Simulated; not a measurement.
# ZnSe: energies, forces and stress near the listed structure

A set of self-consistent runs on ZnSe under further strains and shifts, swapped elements, distortions that keep the symmetry, to map its energy surface near the listed cell.

Computed with an electronic-structure code (DFT PBE, scalar-relativistic, plane waves, PAW, unless a step's input says otherwise).

1 further run of the same task is left out (set aside as unsound or not needed).

**1. Starting point**

It takes space group F-43m (No. 216, cubic). Conventional cell: a = 5.668 Å, b = 5.668 Å, c = 5.668 Å, α = 90.00°, β = 90.00°, γ = 90.00°. Zn (site symmetry -43m) is surrounded by 4 Se at 2.45 Å. Se (site symmetry -43m) is surrounded by 4 Zn at 2.45 Å.

As a file:

```
CELL_PARAMETERS angstrom
0.00000 2.83380 2.83380
2.83380 0.00000 2.83380
2.83380 2.83380 0.00000
ATOMIC_POSITIONS crystal
Zn 0.00000 0.00000 0.00000
Se 0.75000 0.75000 0.75000
```

The structure comes from the Crystallography Open Database.

**2. Substitution of an element, cell strained: Zn → V, first probe**

Against the listed cell: V takes all sites of Zn, and lengths are scaled by 1.077 as a first guess of the size; strain xx, yy, zz, yz, xz, xy = -2.8, -2.8, -2.8, +0.0, +0.0, +0.0 %.

Input file input.yaml:

```yaml
crystal:
  lattice:
    - [0.0, 2.9660069576, 2.9660069576]
    - [2.9660069576, 0.0, 2.9660069576]
    - [2.9660069576, 2.9660069576, 0.0]
  atoms:
    - { symbol: V, position: [0.0, 0.0, 0.0], spin: 2.0 }
    - { symbol: Se, position: [0.75, 0.75, 0.75] }
basis:
  ecutwfc: 420
kpoints:
  mp_grid: { grid: [6, 6, 6] }
hamiltonian:
  xc: pbe
scf:
  occupations: { method: gaussian, width: 0.1 }
  lower_state_search: "off"
output:
  forces: true
  stress: true
  eigenvalues: true
  populations: true
magnetization:
  spin_polarized: true
```

Launch:

```
dft run input.yaml --threads 1 --pin off --max-ram 1331MiB --backend cpu --events-out ev --progress --plain --runs-dir out
```

Output, cut to the lines that bear on the results:

```text
Warning: RAYON_NUM_THREADS=1 ignored (pool sized by the plan → 1); use --threads N
[...]
Pseudopotentials: kind: paw
Pseudopotential: V, paw, valence charge 13, recommended cutoff 420 eV (normal), V.paw
Pseudopotential: Se, paw, valence charge 16, recommended cutoff 420 eV (normal), Se.paw
Functional definition: PBE
[...]
Crystal: 2 atoms, lattice volume = 52.185 Å³
Basis set: ecut = 420 eV, 965 PW (Γ), exchange–correlation on 60×60×60 points (8 copies of the dense FFT grid, shifted against one another)
Bands: 20, of which v1, the nominal top of the filled ones, is band 15 counted from 1 (14 counted from 0)
Symmetry: 24 space group operations
Space group: F-43m (ITA 216), of the structure as read, at distance tolerance 3.7e-5 Å
Magnetic group: BNS 216.74 (UNI 1576), of the structure as read, at distance tolerance 3.7e-5 Å
k-points: 16 of 216 (time reversal used)
[...]
Starting moments: Σ|m| = 2 μB on 1 of 2 sites
[...]
SCF iter   1: F=—  HF=-8384.427969 eV  |F-HF|=—  |Δ(HF+E_count)|=         —  Δρ=1.27e-1 (↑1.27e-1 ↓4.61e-2)  dr2=2.10e1  dr2_m=9.63e-1  M=2.935 μB ∫|m|=3.302 μB  β_m=1.00  ethr=3.10e-3  ⟨swp⟩=4.4  Hψ=2494  notcnv=0
[...]
spin=Collinear: Kerker preconditioning applied to the charge; magnetization (m = ρ↑ − ρ↓) channel mixes plain (no charge-response kernel on spin).
[...]
spin-set hold released at iteration 4 (site moments contracting): the magnetisation degrees of freedom join the quasi-Newton model from the next iteration; the mixer history was flushed
[...]
SCF iter  11: F=-8382.000472 eV  HF=-8382.000472 eV  |F-HF|=5.35e-10  |Δ(HF+E_count)|=   2.55e-8  Δρ=1.20e-6 (↑1.20e-6 ↓1.05e-6)  dr2=2.16e-10  dr2_m=4.97e-10  M=3.000 μB ∫|m|=3.280 μB  ethr=3.01e-11  ⟨swp⟩=1.0  Hψ=1860  notcnv=0
[...]
SCF converged after 11 iterations
Magnetization: 2.9999 μB (15.9999 up, 13.0001 down)
Absolute magnetization: 3.2680 μB (∫|ρ↑−ρ↓|, with the PAW one-centre terms)
Spin contamination: 0.0429 ħ² per cell (⟨S²⟩ above its minimum at these occupations)
Per-site moments (μB) at R_I (Å): [(2.4837322029708453, 1.059562916396735), (-0.11147520865221347, 1.059562916396735)]
Free energy (F): -8382.000472 eV
[...]
E sigma→0 (E₀):  -8381.994517 eV
Entropy (-TS):   -0.011909 eV (-5.955 meV/atom)
Fermi energy:    8.170789 eV
[...]
--- Forces (eV/Å), atoms counted from 1 ---
  atom   1  V      0.00000000     0.00000000     0.00000000
  atom   2  Se     0.00000000    -0.00000000    -0.00000000
[...]
--- Stress (GPa, compression-positive) ---
       -4.211171       0.000000       0.000000
       -0.000000      -4.211171      -0.000000
        0.000000      -0.000000      -4.211171
  P = ⅓ Tr σ = -4.2112 GPa (-42.112 kbar)
--- Band table (eV; the first three rows and the last of 32) ---
  k-point 0 ↑: bands = ["-57.1973", "-40.1439", "-40.1439", "-40.1439", "-40.1384", "-40.1384", "-31.0834", "-31.0834", "-31.0834", "-5.9217", "4.2850", "4.2850", "4.2850", "7.0788", "7.0788", "8.6026", "10.1056", "10.1056", "10.1056", "13.8821"]
[...]
--- Löwdin populations: 2 sites ---
  site symbol       q [e]    m [muB]
     0      V     12.2805     3.1064
     1     Se     16.5771    -0.2114
  spilling = 0.004911 (of n_electrons = 29.000000)
```

It took 4.2 s on 1 thread of an x86-64 CPU, shared host; peak memory 0.41 GiB.

By site:

| atom | moment in the atom's sphere (μB) | Löwdin electrons |
| --- | --- | --- |
| V1 | 2.48 | 12.28 |
| Se2 | -0.11 | 16.58 |

**3. Substitution of an element, cell strained: Zn → V**

Input file input.yaml:

```yaml
crystal:
  lattice:
    - [0.0, 2.9660069576, 2.9660069576]
    - [2.9660069576, 0.0, 2.9660069576]
    - [2.9660069576, 2.9660069576, 0.0]
  atoms:
    - { symbol: V, position: [0.0, 0.0, 0.0], spin: 2.73 }
    - { symbol: Se, position: [0.75, 0.75, 0.75], spin: -0.12 }
basis:
  ecutwfc: 420
kpoints:
  mp_grid: { grid: [12, 12, 12] }
hamiltonian:
  xc: pbe
scf:
  occupations: { method: gaussian, width: 0.1 }
output:
  forces: true
  stress: true
  eigenvalues: true
  populations: true
magnetization:
  spin_polarized: true
```

Launch:

```
dft run input.yaml --threads 1 --pin off --max-ram 1331MiB --backend cpu --events-out ev --progress --plain --runs-dir out
```

Output:

```text
Warning: RAYON_NUM_THREADS=1 ignored (pool sized by the plan → 1); use --threads N
Engine: dft, x86_64-unknown-linux-gnu
Pseudopotentials: kind: paw
Pseudopotential: V, paw, valence charge 13, recommended cutoff 420 eV (normal), V.paw
Pseudopotential: Se, paw, valence charge 16, recommended cutoff 420 eV (normal), Se.paw
Functional definition: PBE
  parameter kappa = 0.804
  parameter beta = 0.06672455060314922
  exchange = pbe_x(kappa = kappa, mu = beta*pi^2/3)
  correlation = pbe_c(beta = beta)
Crystal: 2 atoms, lattice volume = 52.185 Å³
Basis set: ecut = 420 eV, 965 PW (Γ), exchange–correlation on 60×60×60 points (8 copies of the dense FFT grid, shifted against one another)
Bands: 20, of which v1, the nominal top of the filled ones, is band 15 counted from 1 (14 counted from 0)
Symmetry: 24 space group operations
Space group: F-43m (ITA 216), of the structure as read, at distance tolerance 3.7e-5 Å
Magnetic group: BNS 216.74 (UNI 1576), of the structure as read, at distance tolerance 3.7e-5 Å
k-points: 72 of 1728 (time reversal used)
Non-local potential: V, projectors of the file, l = 0: 3, l = 1: 2, l = 2: 3, l = 3: 1
Non-local potential: Se, projectors of the file, l = 0: 2, l = 1: 2, l = 2: 3, l = 3: 1
PAW form: soft (Blöchl's): semilocal exchange-correlation on the pseudo side does not see the compensation charge
PAW one-centre angular grid: V, 590 points (default); XC on 64 Gauss nodes
PAW one-centre angular grid: Se, 590 points (default); XC on 64 Gauss nodes
Initial density: superposition of atomic densities (chi_scale 0.1, normalization cell, long waves kept (reshape's long-wave potential 0.00 eV rms))
Starting moments: Σ|m| = 2.85 μB on 2 of 2 sites
Initial wavefunctions: pseudopotential atomic-orbital guess
Functional: x = pbe(κ = 0.804, μ = 0.2195149727645171), c = pbe(β = 0.06672455060314922)
SCF iter   1: F=—  HF=-8381.703494 eV  |F-HF|=—  |Δ(HF+E_count)|=         —  Δρ=7.35e-2 (↑7.35e-2 ↓2.64e-2)  dr2=6.55e0  dr2_m=3.37e-1  M=3.000 μB ∫|m|=3.466 μB  β_m=0.30  ethr=3.10e-3  ⟨swp⟩=4.5  Hψ=11220  notcnv=0
Mixer restart at iter 1: flushing history
preconditioner: auto → Kerker (q_TF=auto, 2.474 Å⁻¹)  [metal: Δε(μ)=0.009 eV  Ē_g=7.138 eV  σ=0.100 eV  W_gap=0.05  n_scr=14 (ndim 8)  ℏωp=17.0 eV  f_vac=0.009  D(μ)=1.59/eV (n_scr^D=14)]
spin=Collinear: Kerker preconditioning applied to the charge; magnetization (m = ρ↑ − ρ↓) channel mixes plain (no charge-response kernel on spin).
SCF iter   2: F=—  HF=-8381.821453 eV  |F-HF|=—  |Δ(HF+E_count)|=   1.18e-1  Δρ=3.63e-2 (↑3.63e-2 ↓1.92e-2)  dr2=2.40e0  dr2_m=6.10e-2  M=3.000 μB ∫|m|=3.375 μB  β_m=0.46  ethr=3.10e-3  ⟨swp⟩=2.1  Hψ=5938  notcnv=0  defer=128
SCF iter   3: F=—  HF=-8381.871390 eV  |F-HF|=—  |Δ(HF+E_count)|=   4.99e-2  Δρ=1.16e-2 (↑1.16e-2 ↓9.46e-3)  dr2=2.18e-1  dr2_m=1.54e-2  M=3.000 μB ∫|m|=3.305 μB  β_m=0.71  ethr=3.10e-3  ⟨swp⟩=2.5  Hψ=4794  notcnv=0  defer=128
SCF iter   4: F=—  HF=-8381.968735 eV  |F-HF|=—  |Δ(HF+E_count)|=   9.73e-2  Δρ=8.23e-3 (↑8.23e-3 ↓3.18e-3)  dr2=6.65e-2  dr2_m=4.98e-3  M=3.000 μB ∫|m|=3.275 μB  β_m=0.86  ethr=7.52e-4  ⟨swp⟩=2.1  Hψ=4650  notcnv=0  defer=129
SCF iter   5: F=—  HF=-8382.003033 eV  |F-HF|=—  |Δ(HF+E_count)|=   3.43e-2  Δρ=1.57e-3 (↑1.57e-3 ↓1.25e-3)  dr2=6.00e-3  dr2_m=1.40e-4  M=3.000 μB ∫|m|=3.278 μB  β_m=0.93  ethr=2.29e-4  ⟨swp⟩=2.6  Hψ=5177  notcnv=0  defer=129
SCF iter   6: F=—  HF=-8382.003678 eV  |F-HF|=—  |Δ(HF+E_count)|=   6.45e-4  Δρ=1.53e-3 (↑1.53e-3 ↓5.94e-4)  dr2=2.63e-3  dr2_m=1.48e-4  M=3.000 μB ∫|m|=3.278 μB  β_m=0.83  ethr=2.07e-5  ⟨swp⟩=2.0  Hψ=5169  notcnv=0  defer=127
SCF iter   7: F=—  HF=-8382.003897 eV  |F-HF|=—  |Δ(HF+E_count)|=   2.19e-4  Δρ=4.31e-4 (↑4.31e-4 ↓3.01e-4)  dr2=2.45e-4  dr2_m=1.26e-5  M=3.000 μB ∫|m|=3.277 μB  β_m=0.92  ethr=9.07e-6  ⟨swp⟩=2.0  Hψ=4830  notcnv=0  defer=127
SCF iter   8: F=—  HF=-8382.004400 eV  |F-HF|=—  |Δ(HF+E_count)|=   5.03e-4  Δρ=1.35e-4 (↑1.35e-4 ↓7.69e-5)  dr2=3.32e-5  dr2_m=7.71e-7  M=3.000 μB ∫|m|=3.278 μB  β_m=0.96  ethr=8.43e-7  ⟨swp⟩=2.7  Hψ=4441  notcnv=0  defer=127
SCF iter   9: F=—  HF=-8382.004429 eV  |F-HF|=—  |Δ(HF+E_count)|=   2.95e-5  Δρ=4.92e-5 (↑4.92e-5 ↓2.14e-5)  dr2=2.24e-6  dr2_m=2.19e-7  M=3.000 μB ∫|m|=3.278 μB  β_m=0.98  ethr=1.15e-7  ⟨swp⟩=2.0  Hψ=3541  notcnv=0  defer=127
SCF iter  10: F=—  HF=-8382.004432 eV  |F-HF|=—  |Δ(HF+E_count)|=   2.29e-6  Δρ=2.19e-5 (↑2.19e-5 ↓7.25e-6)  dr2=5.26e-7  dr2_m=3.01e-8  M=3.000 μB ∫|m|=3.277 μB  β_m=0.99  ethr=7.72e-9  ⟨swp⟩=2.0  Hψ=4085  notcnv=0  defer=127
SCF iter  11: F=—  HF=-8382.004432 eV  |F-HF|=—  |Δ(HF+E_count)|=   1.59e-7  Δρ=2.18e-6 (↑2.18e-6 ↓1.42e-6)  dr2=7.25e-9  dr2_m=2.35e-10  M=3.000 μB ∫|m|=3.277 μB  β_m=0.99  ethr=1.82e-9  ⟨swp⟩=2.0  Hψ=3554  notcnv=0  defer=127
SCF iter  12: F=-8382.004432 eV  HF=-8382.004432 eV  |F-HF|=6.62e-10  |Δ(HF+E_count)|=   1.24e-8  Δρ=9.34e-7 (↑9.34e-7 ↓5.26e-7)  dr2=1.35e-9  dr2_m=4.54e-11  M=3.000 μB ∫|m|=3.277 μB  ethr=2.50e-11  ⟨swp⟩=4.6  Hψ=10614  notcnv=0
SCF 1 converged in 12 iterations: F = -8382.004432 eV  dr2 = 1.35e-9
SCF converged after 12 iterations
Magnetization: 3.0000 μB (16.0000 up, 13.0000 down)
Absolute magnetization: 3.2656 μB (∫|ρ↑−ρ↓|, with the PAW one-centre terms)
Spin contamination: 0.0427 ħ² per cell (⟨S²⟩ above its minimum at these occupations)
Per-site moments (μB) at R_I (Å): [(2.4795936983059046, 1.059562916396735), (-0.11021221295216904, 1.059562916396735)]
Free energy (F): -8382.004432 eV
Harris-Foulkes:  -8382.004432 eV  (|F-HF|=6.62e-10)
Internal energy: -8381.995188 eV  (E = F + TS)
E sigma→0 (E₀):  -8381.999810 eV
Entropy (-TS):   -0.009244 eV (-4.622 meV/atom)
Fermi energy:    8.117266 eV
--- Per-component energies (eV) ---
  E_band       = -656.908375
  E_kinetic    = 450.989455
  E_local      = -4107.694680  (includes V_loc(G=0)·N_el)
  E_nonlocal   = -634.957099
  E_hartree    = 1939.651207
  E_xc         = -231.881947
  E_vxc        = -259.793337  (∫ρ·V_xc dr)
  E_paw        = -3028.177008  (= ΣΔE_a)
  E_vpaw       = 15.244312  (= ΣTr[D̂ρ^β])
  E_aug_tail   = -0.000389  (compensation charges beyond the density's cutoff)
  E_ewald      = -2769.924727
  E_smearing   = -0.009244  (= −TS)
  E_closure    = -0.000000  (closes the sum)
  Σ components = -8382.004432   (vs F -8382.004432, Δ=0.00e0)
--- Forces (eV/Å), atoms counted from 1 ---
  atom   1  V      0.00000000     0.00000000     0.00000000
  atom   2  Se     0.00000000    -0.00000000    -0.00000000
  max |Σ_I F_I| component: 9.95e-17 eV/Å
--- Stress (GPa, compression-positive) ---
       -4.292688       0.000000       0.000000
        0.000000      -4.292688      -0.000000
        0.000000      -0.000000      -4.292688
  P = ⅓ Tr σ = -4.2927 GPa (-42.927 kbar)
--- Band table (eV; the first three rows and the last of 144) ---
  k-point 0 ↑: bands = ["-57.2158", "-40.1452", "-40.1452", "-40.1452", "-40.1397", "-40.1397", "-31.1007", "-31.1007", "-31.1007", "-5.9229", "4.2804", "4.2804", "4.2804", "7.0651", "7.0651", "8.6001", "10.0957", "10.0957", "10.0957", "13.8790"]
  k-point 1 ↑: bands = ["-57.2158", "-40.1452", "-40.1452", "-40.1451", "-40.1397", "-40.1397", "-31.1014", "-31.1009", "-31.1009", "-5.8916", "4.1384", "4.2927", "4.2927", "7.0574", "7.0574", "8.7383", "9.9931", "10.0239", "10.0239", "13.8039"]
  k-point 2 ↑: bands = ["-57.2157", "-40.1451", "-40.1451", "-40.1450", "-40.1397", "-40.1397", "-31.1032", "-31.1012", "-31.1012", "-5.8043", "3.7980", "4.3244", "4.3244", "7.0471", "7.0471", "8.8262", "9.8300", "9.8300", "9.9715", "13.6827"]
  k-point 71 ↓: bands = ["-54.6458", "-40.1676", "-40.1675", "-40.1671", "-40.1632", "-40.1631", "-28.5595", "-28.5553", "-28.5537", "-5.3353", "3.8503", "3.8784", "4.6530", "8.4269", "9.2446", "10.0655", "10.0866", "10.7788", "14.0351", "15.1135"]
--- Löwdin populations: 2 sites ---
  site symbol       q [e]    m [muB]
     0      V     12.2797     3.1029
     1     Se     16.5766    -0.2089
  spilling = 0.004955 (of n_electrons = 29.000000)
```

Run time: 15 s. Hardware: 1 thread of an x86-64 CPU, shared host; peak memory 0.55 GiB.

Per atom:

| atom | moment in the atom's sphere (μB) | Löwdin electrons |
| --- | --- | --- |
| V1 | 2.48 | 12.28 |
| Se2 | -0.11 | 16.58 |

**4. Variant: mp_grid.shift [0.5, 0.5, 0.5]**

Changes to input.yaml since step 3:

```diff
@@ -11,3 +11,3 @@
 kpoints:
-  mp_grid: { grid: [12, 12, 12] }
+  mp_grid: { grid: [12, 12, 12], shift: [0.5, 0.5, 0.5] }
 hamiltonian:
@@ -18,5 +18,4 @@
   forces: true
+  eigenvalues: true
   stress: true
-  eigenvalues: true
-  populations: true
 magnetization:
```

Launch:

```
dft run input.yaml --threads 1 --pin off --max-ram 1331MiB --backend cpu --events-out ev --progress --plain --runs-dir out
```

Output, cut to the lines that bear on the results:

```text
Warning: crystal.symmetry: narrowed to the stabiliser of the k-point mesh — unitary ops 24 → 6; excluded 18 operations that carry a point of the 12×12×12 mesh (shift [0.5, 0.5, 0.5]) off the mesh (the run samples exactly the mesh kpoints.mp_grid names, as under crystal.symmetry.detect: [...]
Warning: RAYON_NUM_THREADS=1 ignored (pool sized by the plan → 1); use --threads N
[...]
Pseudopotentials: kind: paw
Pseudopotential: V, paw, valence charge 13, recommended cutoff 420 eV (normal), V.paw
Pseudopotential: Se, paw, valence charge 16, recommended cutoff 420 eV (normal), Se.paw
Functional definition: PBE
[...]
Crystal: 2 atoms, lattice volume = 52.185 Å³
Basis set: ecut = 420 eV, 965 PW (Γ), exchange–correlation on 60×60×60 points (8 copies of the dense FFT grid, shifted against one another)
Bands: 20, of which v1, the nominal top of the filled ones, is band 15 counted from 1 (14 counted from 0)
Symmetry: 6 space group operations
k-points: 182 of 1728 (time reversal used)
[...]
Starting moments: Σ|m| = 2.85 μB on 2 of 2 sites
[...]
SCF converged after 12 iterations
Magnetization: 3.0000 μB (16.0000 up, 13.0000 down)
Absolute magnetization: 3.2659 μB (∫|ρ↑−ρ↓|, with the PAW one-centre terms)
Spin contamination: 0.0428 ħ² per cell (⟨S²⟩ above its minimum at these occupations)
Per-site moments (μB) at R_I (Å): [(2.4801365502911343, 1.059562916396735), (-0.11037160011446698, 1.059562916396735)]
Free energy (F): -8382.004019 eV
[...]
E sigma→0 (E₀):  -8381.999150 eV
Entropy (-TS):   -0.009740 eV (-4.870 meV/atom)
Fermi energy:    8.121589 eV
[...]
--- Forces (eV/Å), atoms counted from 1 ---
  atom   1  V      0.00392908     0.00392908     0.00392908
  atom   2  Se    -0.00392941    -0.00392941    -0.00392941
[...]
--- Stress (GPa, compression-positive) ---
       -4.280354      -0.002045      -0.002045
       -0.002045      -4.280354      -0.002045
       -0.002045      -0.002045      -4.280354
  P = ⅓ Tr σ = -4.2804 GPa (-42.804 kbar)
--- Band table (eV; the first three rows and the last of 364) ---
  k-point 0 ↑: bands = ["-57.2133", "-40.1450", "-40.1450", "-40.1450", "-40.1395", "-40.1395", "-31.0988", "-31.0984", "-31.0984", "-5.9148", "4.2440", "4.2841", "4.2841", "7.0646", "7.0646", "8.6400", "10.0678", "10.0786", "10.0786", "13.8585"]
[...]
```

It took 31 s on 1 thread of an x86-64 CPU, shared host; peak memory 0.73 GiB.

| run | ending | energy change | pressure (GPa) | gap (eV) | abs. moment (μB) | force (eV/Å) | cycles | time |
| --- | --- | --- | --- | --- | --- | --- | --- | --- |
| step 3 | converged | 0 | -4.3 | 0.00 | 3.27 | 0.00 | 12 | 15 s |
| variant | converged | +0.2 meV/atom | -4.3 | 0.00 | 3.27 | 0.01 | 12 | 31 s |

Changing the k-point mesh hardly moves the energy: +0.2 meV/atom. Cost: 31 s against 15 s.

**5. A distortion of lower symmetry**

Against the listed cell: strain xx, yy, zz, yz, xz, xy = -6.8, -6.8, +2.2, +0.0, +0.0, +0.0 %.

Input file input.yaml:

```yaml
crystal:
  lattice:
    - [0.0, 2.641583346, 2.896625346]
    - [2.641583346, 0.0, 2.896625346]
    - [2.641583346, 2.641583346, 0.0]
  atoms:
    - { symbol: Zn, position: [0.0, 0.0, 0.0] }
    - { symbol: Se, position: [0.75, 0.75, 0.75] }
basis:
  ecutwfc: 420
kpoints:
  mp_grid: { grid: [8, 8, 8] }
hamiltonian:
  xc: pbe
scf:
  occupations: { method: gaussian, width: 0.02 }
output:
  forces: true
  stress: true
  eigenvalues: true
  populations: true
```

Launch:

```
dft run input.yaml --threads 1 --pin off --max-ram 1331MiB --backend cpu --events-out ev --progress --plain --runs-dir out
```

Output, cut to the lines that bear on the results:

```text
Warning: RAYON_NUM_THREADS=1 ignored (pool sized by the plan → 1); use --threads N
[...]
Pseudopotentials: kind: paw
Pseudopotential: Zn, paw, valence charge 12, recommended cutoff 420 eV (normal), Zn.paw
Pseudopotential: Se, paw, valence charge 16, recommended cutoff 420 eV (normal), Se.paw
Functional definition: PBE
[...]
Crystal: 2 atoms, lattice volume = 40.425 Å³
Basis set: ecut = 420 eV, 797 PW (Γ), exchange–correlation on 54×54×50 points (8 copies of the dense FFT grid, shifted against one another)
Bands: 18, of which v1, the nominal top of the filled ones, is band 14 counted from 1 (13 counted from 0)
Symmetry: 8 space group operations
Space group: I-4m2 (ITA 119), of the structure as read, at distance tolerance 3.4e-5 Å
k-points: 59 of 512 (time reversal used)
[...]
SCF converged after 6 iterations
Free energy (F): -8789.290249 eV
[...]
E sigma→0 (E₀):  -8789.290249 eV
Fermi energy:    9.455653 eV
[...]
--- Forces (eV/Å), atoms counted from 1 ---
  atom   1  Zn     0.00000000     0.00000000     0.00000000
  atom   2  Se    -0.00000000     0.00000000    -0.00000000
[...]
--- Stress (GPa, compression-positive) ---
       13.127308      -0.000000      -0.000000
       -0.000000      13.127308      -0.000000
       -0.000000      -0.000000       9.740208
  P = ⅓ Tr σ = 11.9983 GPa (119.983 kbar)
--- Band table (eV; the first three rows and the last of 59) ---
  k-point 0: bands = ["-38.6039", "-38.6039", "-38.6025", "-38.5865", "-38.5802", "-5.5680", "1.4536", "1.5078", "1.5078", "1.9497", "1.9827", "8.2039", "8.6546", "8.6546", "10.2566", "14.3254", "14.3254", "14.3308"]
[...]
--- Löwdin populations: 2 sites ---
  site symbol       q [e]
     0     Zn     10.7280
     1     Se     17.0652
  spilling = 0.007387 (of n_electrons = 28.000000)
```

Wall time 3.7 s (1 thread of an x86-64 CPU, shared host); peak memory 0.44 GiB.

Site by site:

| atom | Löwdin electrons |
| --- | --- |
| Zn1 | 10.73 |
| Se2 | 17.07 |

The Löwdin counts miss 0.21 of the 28 electrons, which the atomic orbitals do not span, so they are no charges.

(Continued in part 2 of 2.)
